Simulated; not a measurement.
# CH5ClSi2: a spread of methods and bases

How do the results and run time of CH5ClSi2 respond when the settings are drawn wide?

Method: the settings change from run to run; program: unnamed code, Gaussian basis.

### 1 The molecule

An earlier PBE0-D4 in a triple-zeta def2 set relaxation fixed the geometry.

SMILES `Cl[SiH]1C[SiH2]1`, 9 atoms, charge 0, spin multiplicity 1.

Atoms are counted from 1 here; the program's logs count them from 0.

Bond lengths: Cl1–Si2 2.051 Å, Si2–C3 1.877 Å, Si2–Si4 2.242 Å, Si2–H5 1.479 Å, C3–Si4 1.912 Å, C3–H6 1.089 Å, C3–H7 1.089 Å, Si4–H8 1.481 Å, Si4–H9 1.482 Å. Angles: Cl1–Si2–C3 116.2°, Cl1–Si2–Si4 122.3°, Cl1–Si2–H5 109.9°, C3–Si2–Si4 54.4°, C3–Si2–H5 117.3°, Si4–Si2–H5 124.7°, Si2–C3–Si4 72.6°, Si2–C3–H6 117.6°, Si2–C3–H7 117.1°, Si4–C3–H6 118.4°, Si4–C3–H7 115.2°, H6–C3–H7 111.2°, Si2–Si4–C3 53.0°, Si2–Si4–H8 121.4°, Si2–Si4–H9 122.5°, C3–Si4–H8 115.2°, C3–Si4–H9 116.9°, H8–Si4–H9 113.2°.

Geometry (Å):

```mol
CH5ClSi2
  3D, bonds by distance, orders not assigned

  9  9  0  0  0  0  0  0  0  0999 V2000
   -0.9809   -0.1293   -2.6731 Cl  0  0
   -0.5612    0.6521   -0.8236 Si  0  0
    1.0048    0.0310    0.0035 C   0  0
   -0.4769   -0.6161    1.0236 Si  0  0
   -0.7903    2.1132   -0.8315 H   0  0
    1.6627    0.7698    0.4579 H   0  0
    1.5750   -0.7332   -0.5227 H   0  0
   -0.6931   -2.0800    0.9648 H   0  0
   -0.6514   -0.0537    2.3839 H   0  0
  1  2  8  0
  2  3  8  0
  3  4  8  0
  2  5  8  0
  3  6  8  0
  3  7  8  0
  4  8  8  0
  4  9  8  0
  2  4  8  0
M  END
```

### 2 r2SCAN/6-31G*

This run has charge +1, multiplicity 2, coordinates scaled by 1.12, a grid of angular degree 47.

File in.yaml:

```yaml
crystal:
  periodic: [false, false, false]
  atoms:
    - {symbol: Cl, position_ang: [-1.098662, -0.144870, -2.993818]}
    - {symbol: Si, position_ang: [-0.628562, 0.730318, -0.922420]}
    - {symbol: C, position_ang: [1.125398, 0.034684, 0.003950]}
    - {symbol: Si, position_ang: [-0.534181, -0.690087, 1.146439]}
    - {symbol: H, position_ang: [-0.885146, 2.366815, -0.931292]}
    - {symbol: H, position_ang: [1.862171, 0.862182, 0.512852]}
    - {symbol: H, position_ang: [1.763945, -0.821131, -0.585471]}
    - {symbol: H, position_ang: [-0.776310, -2.329576, 1.080591]}
    - {symbol: H, position_ang: [-0.729535, -0.060192, 2.670016]}
basis:
  gaussian: {orbitals: "6-31G*", final_grid: {core_spheres: 20, valence_spheres: 16, degree: 47}}
total_charge: 1
magnetization: {spin_polarized: true, initial_magnetization: 1}
hamiltonian: {xc: {name: r2SCAN}}
```

Command:

```bash
$ dft run in.yaml --threads 2 --pin off --events-out ev --progress --plain --max-ram 4352MiB
```

The log of the run:

```text
Functional definition: r2SCAN
  name "r2SCAN"
  cite "Furness, Kaplan, Ning, Perdew & Sun, J. Phys. Chem. Lett. 11, 8208 (2020) doi:10.1021/acs.jpclett.0c02405"
  cite "Furness, Kaplan, Ning, Perdew & Sun, J. Phys. Chem. Lett. 11, 9248 (2020) doi:10.1021/acs.jpclett.0c03077"
  parent r2scan
  parameter k0 = 0.174
  parameter k1 = 0.065
  parameter a1 = 4.9479
  exchange = r2scan_x(k0 = k0, k1 = k1, a1 = a1)
  correlation = r2scan_c
1022 factors; their error is unknown
mean field evaluation 1: about -29372.2241 eV, gradient 4.1e1 eV
mean field evaluation 2: about -29337.2210 eV, gradient 7.2e1 eV
mean field evaluation 4: about -29377.9050 eV, gradient 2.1e1 eV
mean field evaluation 8: about -29381.3238 eV, gradient 2.1e-1 eV
mean field evaluation 16: about -29381.2268 eV, gradient 2.5e-3 eV
mean field evaluation 32: about -29381.0596 eV, gradient 1.2e0 eV
mean field -29381.22682106 eV, -1079.7401703630 hartree, gradient 2.4e-5 eV, S^2 0.754579; 5 other end points of the search recorded, 0 dependent functions left out
reference -29381.22683331 eV, -1079.7401708135 hartree; 28, 27 occupied and 54, 55 virtual orbitals, 1022 factors
Total energy: -29381.22683331 eV, -1079.7401708135 hartree
```

It took 8.5 s on 2 threads of Arm Neoverse V2, shared host.

⟨S²⟩ 0.755.

### 3 r2SCAN0/def2-TZVPP

This run has coordinates scaled by 0.92, finite nuclei.

File in.yaml:

```yaml
crystal:
  periodic: [false, false, false]
  atoms:
    - {symbol: Cl, position_ang: [-0.902472, -0.119000, -2.459208]}
    - {symbol: Si, position_ang: [-0.516318, 0.599904, -0.757702]}
    - {symbol: C, position_ang: [0.924434, 0.028491, 0.003245]}
    - {symbol: Si, position_ang: [-0.438791, -0.566857, 0.941718]}
    - {symbol: H, position_ang: [-0.727084, 1.944169, -0.764990]}
    - {symbol: H, position_ang: [1.529641, 0.708221, 0.421271]}
    - {symbol: H, position_ang: [1.448955, -0.674500, -0.480922]}
    - {symbol: H, position_ang: [-0.637683, -1.913581, 0.887629]}
    - {symbol: H, position_ang: [-0.599261, -0.049443, 2.193228]}
basis:
  gaussian: {orbitals: def2-TZVPP, nuclear_model: gaussian}
hamiltonian: {xc: {name: r2SCAN0}}
```

Launched as before.

The log of the run (excerpt; [...] marks lines left out):

```text
Functional definition: r2SCAN0
  name "r2SCAN0"
  cite "Bursch, Neugebauer, Ehlert & Grimme, J. Chem. Phys. 156, 134105 (2022) doi:10.1063/5.0086040"
  cite "Furness, Kaplan, Ning, Perdew & Sun, J. Phys. Chem. Lett. 11, 8208 (2020) doi:10.1021/acs.jpclett.0c02405"
  cite "Furness, Kaplan, Ning, Perdew & Sun, J. Phys. Chem. Lett. 11, 9248 (2020) doi:10.1021/acs.jpclett.0c03077"
  parent r2scan
[...]
1382 factors; their error is unknown
[...]
mean field -29393.03500947 eV, -1080.1741132832 hartree, gradient 3.7e-5 eV, S^2 0.000000; 0 other end points of the search recorded, 0 dependent functions left out
reference -29393.03501919 eV, -1080.1741136406 hartree; 28, 28 occupied and 199, 199 virtual orbitals, 1382 factors
Total energy: -29393.03501919 eV, -1080.1741136406 hartree
```

Wall time 6.5 s (2 threads of Arm Neoverse V2, shared host); peak memory 0.48 GiB.

### 4 BLYP/def2-SVPD

This run has charge +1, multiplicity 2, density fitting with def2-universal-jkfit.

File in.yaml:

```yaml
crystal:
  periodic: [false, false, false]
  atoms:
    - {symbol: Cl, position_ang: [-0.980948, -0.129348, -2.673052]}
    - {symbol: Si, position_ang: [-0.561216, 0.652069, -0.823589]}
    - {symbol: C, position_ang: [1.004819, 0.030968, 0.003527]}
    - {symbol: Si, position_ang: [-0.476947, -0.616149, 1.023606]}
    - {symbol: H, position_ang: [-0.790309, 2.113227, -0.831510]}
    - {symbol: H, position_ang: [1.662653, 0.769806, 0.457904]}
    - {symbol: H, position_ang: [1.574951, -0.733152, -0.522742]}
    - {symbol: H, position_ang: [-0.693134, -2.079979, 0.964814]}
    - {symbol: H, position_ang: [-0.651371, -0.053743, 2.383943]}
basis:
  gaussian: {orbitals: def2-SVPD, fitting: {mean_field: def2-universal-jkfit}}
total_charge: 1
magnetization: {spin_polarized: true, initial_magnetization: 1}
hamiltonian: {xc: {name: BLYP}}
output: {forces: true}
```

The command is unchanged.

The log of the run (excerpt; [...] marks lines left out):

```text
Functional definition: BLYP
  name "BLYP"
  cite "Becke, Phys. Rev. A 38, 3098 (1988) doi:10.1103/PhysRevA.38.3098"
  cite "Lee, Yang & Parr, Phys. Rev. B 37, 785 (1988) doi:10.1103/PhysRevB.37.785"
[...]
549 factors; integrals over basis functions are off by at most 3.4e-1 eV
[...]
mean field -29377.30931574 eV, -1079.5962046981 hartree, gradient 4.8e-5 eV, S^2 0.751354; 2 other end points of the search recorded, 0 dependent functions left out
[...]
reference -29377.30970062 eV, -1079.5962188421 hartree; 28, 27 occupied and 107, 108 virtual orbitals, 549 factors
Total energy: -29377.30970062 eV, -1079.5962188421 hartree
Atom 0 at    -0.980948    -0.129348    -2.673052 Å, force    -0.263534    -0.235829     0.140150 eV/Å
Atom 1 at    -0.561216     0.652069    -0.823589 Å, force     0.794417     2.048149    -3.004935 eV/Å
Atom 2 at     1.004819     0.030968     0.003527 Å, force    -0.840567    -0.504329     0.455460 eV/Å
Atom 3 at    -0.476947    -0.616149     1.023606 Å, force     1.477813    -1.908748     2.610339 eV/Å
Atom 4 at    -0.790309     2.113227    -0.831510 Å, force    -0.383763     0.106229     0.307654 eV/Å
Atom 5 at     1.662653     0.769806     0.457904 Å, force    -0.029189     0.731584     0.334644 eV/Å
Atom 6 at     1.574951    -0.733152    -0.522742 Å, force    -0.044022    -0.556295    -0.434035 eV/Å
Atom 7 at    -0.693134    -2.079979     0.964814 Å, force    -0.337639    -0.068679    -0.349308 eV/Å
Atom 8 at    -0.651371    -0.053743     2.383943 Å, force    -0.373517     0.387917    -0.059968 eV/Å
Dipole moment:     0.129359     0.052032     0.700473 e Å
```

Run time: 4.4 s. Hardware: 2 threads of Arm Neoverse V2, shared host.

Largest force 3.722 eV/Å, ⟨S²⟩ 0.751.

### 5 r2SCAN/6-31G

Set apart from the defaults: charge +1, multiplicity 2, density fitting with def2-universal-jkfit, D3(BJ) with three-body dispersion, relativity set to none.

in.yaml: that of step 4 with these lines changed.

```diff
@@ -13,6 +13,6 @@
 basis:
-  gaussian: {orbitals: def2-SVPD, fitting: {mean_field: def2-universal-jkfit}}
+  gaussian: {orbitals: 6-31G, fitting: {mean_field: def2-universal-jkfit}}
 total_charge: 1
 magnetization: {spin_polarized: true, initial_magnetization: 1}
-hamiltonian: {xc: {name: BLYP}}
+hamiltonian: {xc: {name: r2SCAN}, dispersion: d3bjatm, pseudopotentials: {relativity: none}}
 output: {forces: true}
```

The command is unchanged.

The log of the run (excerpt; [...] marks lines left out):

```text
Functional definition: r2SCAN
  name "r2SCAN"
  cite "Furness, Kaplan, Ning, Perdew & Sun, J. Phys. Chem. Lett. 11, 8208 (2020) doi:10.1021/acs.jpclett.0c02405"
  cite "Furness, Kaplan, Ning, Perdew & Sun, J. Phys. Chem. Lett. 11, 9248 (2020) doi:10.1021/acs.jpclett.0c03077"
  parent r2scan
[...]
549 factors; integrals over basis functions are off by at most 7.5e-2 eV
[...]
mean field -29380.57673703 eV, -1079.7162802157 hartree, gradient 5.2e-5 eV, S^2 0.752167; 1 other end points of the search recorded, 0 dependent functions left out
[...]
reference -29380.57674871 eV, -1079.7162806448 hartree; 28, 27 occupied and 30, 31 virtual orbitals, 549 factors
Total energy: -29380.64224468 eV, -1079.7186875773 hartree
Atom 0 at    -0.980948    -0.129348    -2.673052 Å, force    -0.557412    -0.792137    -1.204444 eV/Å
Atom 1 at    -0.561216     0.652069    -0.823589 Å, force     0.923010     2.937360    -2.072595 eV/Å
Atom 2 at     1.004819     0.030968     0.003527 Å, force     0.035746    -0.487210     0.300883 eV/Å
Atom 3 at    -0.476947    -0.616149     1.023606 Å, force     1.309509    -2.253405     3.195118 eV/Å
Atom 4 at    -0.790309     2.113227    -0.831510 Å, force    -0.427568     0.125030     0.286266 eV/Å
Atom 5 at     1.662653     0.769806     0.457904 Å, force    -0.290247     0.436941     0.169145 eV/Å
Atom 6 at     1.574951    -0.733152    -0.522742 Å, force    -0.245351    -0.292788    -0.223291 eV/Å
Atom 7 at    -0.693134    -2.079979     0.964814 Å, force    -0.350375    -0.082288    -0.377776 eV/Å
Atom 8 at    -0.651371    -0.053743     2.383943 Å, force    -0.397313     0.408496    -0.073306 eV/Å
Dipole moment:     0.150398     0.096061     0.849657 e Å
```

Run time: 3.7 s. Hardware: 2 threads of Arm Neoverse V2, shared host.

Largest force 4.123 eV/Å, ⟨S²⟩ 0.752.

### 6 PBE-QIDH/cc-pVDZ

Options: atoms shaken by 0.15 Å, a grid of angular degree 23.

File in.yaml:

```yaml
crystal:
  periodic: [false, false, false]
  atoms:
    - {symbol: Cl, position_ang: [-1.081667, -0.197503, -2.504049]}
    - {symbol: Si, position_ang: [-0.398561, 0.723598, -0.842862]}
    - {symbol: C, position_ang: [1.214113, 0.244753, 0.286613]}
    - {symbol: Si, position_ang: [-0.486403, -0.330114, 0.959790]}
    - {symbol: H, position_ang: [-0.917022, 2.154784, -0.891194]}
    - {symbol: H, position_ang: [1.799753, 0.857046, 0.507289]}
    - {symbol: H, position_ang: [1.310216, -0.588460, -0.491252]}
    - {symbol: H, position_ang: [-0.439798, -2.136928, 1.099786]}
    - {symbol: H, position_ang: [-0.862906, -0.049983, 2.239479]}
basis:
  gaussian: {orbitals: cc-pVDZ, final_grid: {core_spheres: 8, valence_spheres: 7, degree: 23}}
hamiltonian: {xc: {name: PBE-QIDH}}
output: {forces: true}
```

Launched as before.

The log of the run (excerpt; [...] marks lines left out):

```text
Functional definition: PBE-QIDH
  name "PBE-QIDH"
  cite "Brémond, Sancho-García, Pérez-Jiménez & Adamo, J. Chem. Phys. 141, 031101 (2014) doi:10.1063/1.4890314"
  cite "Perdew, Burke & Ernzerhof, Phys. Rev. Lett. 77, 3865 (1996) doi:10.1103/PhysRevLett.77.3865"
[...]
907 factors; integrals over basis functions are off by at most 1.4e-3 eV
[...]
mean field -29367.83234012 eV, -1079.2479322677 hartree, gradient 5.1e-6 eV, S^2 0.000000; 0 other end points of the search recorded, 0 dependent functions left out
16 core orbitals not correlated: weight in the atoms' cores, before any rotation towards them, 1.000 or more for the frozen orbitals, at most 0.000 for the correlated occupied ones
reference -29367.83234959 eV, -1079.2479326158 hartree; 12, 12 occupied and 65, 65 virtual orbitals, 907 factors
second order -14.77802299 eV of doubles, -0.00000000 eV of singles
[...]
Total energy: -29372.75835726 eV, -1079.4289600585 hartree
Atom 0 at    -1.081667    -0.197503    -2.504049 Å, force     0.198323    -0.521969    -1.178055 eV/Å
Atom 1 at    -0.398561     0.723598    -0.842862 Å, force     0.035759     3.031399    -0.445642 eV/Å
Atom 2 at     1.214113     0.244753     0.286613 Å, force   -12.955834   -11.046863    -6.422777 eV/Å
Atom 3 at    -0.486403    -0.330114     0.959790 Å, force     1.364972    -5.684887     1.104372 eV/Å
Atom 4 at    -0.917022     2.154784    -0.891194 Å, force     0.412238    -0.578757     0.030949 eV/Å
Atom 5 at     1.799753     0.857046     0.507289 Å, force    10.544654    10.033277     3.514982 eV/Å
Atom 6 at     1.310216    -0.588460    -0.491252 Å, force     1.492896     0.632199     1.289329 eV/Å
Atom 7 at    -0.439798    -2.136928     1.099786 Å, force    -0.157005     2.924104    -0.558091 eV/Å
Atom 8 at    -0.862906    -0.049983     2.239479 Å, force    -0.936003     1.211497     2.664933 eV/Å
Dipole moment:     0.111273     0.276645     0.067572 e Å
```

Run time: 2.8 s. Hardware: 2 threads of Arm Neoverse V2, shared host.

Largest force 18.197 eV/Å, dipole 1.47 D.

(Part 1 of 2 ends here.)
